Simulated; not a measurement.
# BaTe (Pm-3m): scan of the energy under strain from a Python script

What does a strain cost in BaTe (Pm-3m)? The task is a scan of the energy under strain, for BaTe (Pm-3m).

Computed with the Python package of the program. Level of theory: DFT PBEsol, plane waves, PAW.

## 1. Starting point

The structure is cubic, space group Pm-3m (No. 221). The conventional cell has a = 4.262 Å, b = 4.262 Å, c = 4.262 Å, α = 90.00°, β = 90.00°, γ = 90.00°. Ba (site symmetry m-3m) has 8 Te at 3.69 Å in its first shell of neighbours. Around Te (site symmetry m-3m) lie 8 Ba at 3.69 Å.

The script holds or builds the structure itself.

## 2. The script

strain.py reads:

```python
"""Energy of BaTe under rhombohedral strain, ions carried with the cell."""

import warnings

import dft as az
import numpy as np

FUNCTIONAL = "pbesol"
ECUT = 470
TOLERANCE = 1e-09
MAX_SCF = 80
OCCUPATIONS = "fermi_dirac"
SIGMA = 0.05
KMESH = (5, 5, 5)

vectors0 = np.array([
    [4.262466, 0.0, 0.0],
    [0.0, 4.262466, 0.0],
    [0.0, 0.0, 4.262466],
])
sites = [
    ("Ba", (0.0, 0.0, 0.0)),
    ("Te", (0.5, 0.5, 0.5)),
]


def on_lattice(cell):
    crystal = az.Crystal(lattice=az.Lattice.of(cell))
    for symbol, position in sites:
        crystal = crystal.atom(symbol, position)
    return crystal

warnings.simplefilter("ignore", az.DeckWarning)

# clamped ions: the fractional positions stay as typed
values = np.linspace(-0.02, 0.02, 7)
energies = []
for d in values:
    strain = d / 2 * (np.ones((3, 3)) - np.eye(3))
    cell = vectors0 @ (np.eye(3) + strain)
    job = on_lattice(cell).calculation()
    job = job.functional(FUNCTIONAL)
    job = job.basis(ECUT)
    job = job.accuracy("medium")
    job = job.scf(tolerance=TOLERANCE, max_iterations=MAX_SCF)
    job = job.occupations(OCCUPATIONS, width=SIGMA)
    job = job.kpoints(*KMESH)
    rep = job.run().report
    energies.append(rep["free_energy_ev"] / len(sites))
    print(f"d = {d:+.4f}  F = {energies[-1]:.5f} eV/atom")
energies = np.array(energies)

for value, e in zip(values, energies):
    print(f"strain {value:7.3f}   E - Emin = {1000 * (e - energies.min()):9.3f} meV/atom")
np.savetxt("strain.csv", np.column_stack([values, energies]), fmt="%.6f", delimiter=",", header="strain,energy_eV_per_atom")
curvature = 2 * np.polyfit(values, energies, 3)[1]
volume = abs(np.linalg.det(vectors0)) / len(sites)
print(f"d2E/dd2 over the volume: {curvature / volume * 160.21766:.1f} GPa")
```

## 3. The calls as engine input

The engine receives this input (first run):

```yaml
crystal:
  lattice:
    - [4.262466, -0.04262466, -0.04262466]
    - [-0.04262466, 4.262466, -0.04262466]
    - [-0.04262466, -0.04262466, 4.262466]
  atoms:
    - { symbol: Ba, position: [0.0, 0.0, 0.0] }
    - { symbol: Te, position: [0.5, 0.5, 0.5] }
accuracy: medium
basis:
  ecutwfc: 470.0
kpoints:
  mp_grid:
    grid: [5, 5, 5]
hamiltonian:
  xc: pbesol
scf:
  max_iter: 80
  convergence:
    dr2_threshold: 1.0e-09
  occupations:
    method: fermi_dirac
    width: 0.05
```

## 4. Launch

Started as:

```
$ python strain.py
```

The program printed:

```text
d = -0.0200  F = -6383.70833 eV/atom
d = -0.0133  F = -6383.70871 eV/atom
d = -0.0067  F = -6383.70891 eV/atom
d = +0.0000  F = -6383.70897 eV/atom
d = +0.0067  F = -6383.70892 eV/atom
d = +0.0133  F = -6383.70880 eV/atom
d = +0.0200  F = -6383.70864 eV/atom
strain  -0.020   E - Emin =     0.638 meV/atom
strain  -0.013   E - Emin =     0.255 meV/atom
strain  -0.007   E - Emin =     0.057 meV/atom
strain   0.000   E - Emin =     0.000 meV/atom
strain   0.007   E - Emin =     0.046 meV/atom
strain   0.013   E - Emin =     0.162 meV/atom
strain   0.020   E - Emin =     0.321 meV/atom
d2E/dd2 over the volume: 9.9 GPa
```

It took 13 s on 1 thread of Arm Neoverse V1, shared host; peak memory 0.41 GiB.

It wrote strain.csv:

```csv
# strain,energy_eV_per_atom
-0.020000,-6383.708327
-0.013333,-6383.708710
-0.006667,-6383.708908
0.000000,-6383.708965
0.006667,-6383.708919
0.013333,-6383.708804
0.020000,-6383.708645
```

## 5. Inputs of later runs

The engine's inputs for some of the other runs:

Run 3, against run 1:

```diff
@@ -3,3 +3,3 @@
-    - [4.262466, -0.04262466, -0.04262466]
-    - [-0.04262466, 4.262466, -0.04262466]
-    - [-0.04262466, -0.04262466, 4.262466]
+    - [4.262466, -0.014208219999999999, -0.014208219999999999]
+    - [-0.014208219999999999, 4.262466, -0.014208219999999999]
+    - [-0.014208219999999999, -0.014208219999999999, 4.262466]
```

Run 4, against run 1:

```diff
@@ -3,3 +3,3 @@
-    - [4.262466, -0.04262466, -0.04262466]
-    - [-0.04262466, 4.262466, -0.04262466]
-    - [-0.04262466, -0.04262466, 4.262466]
+    - [4.262466, 0.0, 0.0]
+    - [0.0, 4.262466, 0.0]
+    - [0.0, 0.0, 4.262466]
```

Run 5, against run 1:

```diff
@@ -3,3 +3,3 @@
-    - [4.262466, -0.04262466, -0.04262466]
-    - [-0.04262466, 4.262466, -0.04262466]
-    - [-0.04262466, -0.04262466, 4.262466]
+    - [4.262466, 0.014208220000000002, 0.014208220000000002]
+    - [0.014208220000000002, 4.262466, 0.014208220000000002]
+    - [0.014208220000000002, 0.014208220000000002, 4.262466]
```

## 6. The engine's runs

From the records of these 7 runs:

| run | strain | energy from run 4 (meV/atom) | SCF cycles | CPU time (s) |
| --- | --- | --- | --- | --- |
| 1 | -0.020 | 0.64 | 8 | 1.8 |
| 2 | -0.013 | 0.25 | 8 | 1.7 |
| 3 | -0.007 | 0.06 | 7 | 1.6 |
| 4 | 0.000 | 0.00 | 8 | 0.97 |
| 5 | 0.007 | 0.05 | 7 | 1.6 |
| 6 | 0.013 | 0.16 | 7 | 1.6 |
| 7 | 0.020 | 0.32 | 7 | 1.6 |

## 7. What came out

```
                  quantity          value
curvature under the strain        9.9 GPa
             runs compared              7
           range of energy  0.64 meV/atom
      lowest point, strain          0.000
```

In words: Against the unstrained cell the energy per atom changes by +0.64 meV at one end of the scan and +0.32 meV at the other, and its second derivative over the volume is 9.9 GPa. The curvature belongs to this strain pattern and to the cell's stress; it equals a single elastic constant only for simple patterns. The structure comes from a database of computed cells and needn't be a stable or known phase. The ions keep their fractional positions (clamped ions).
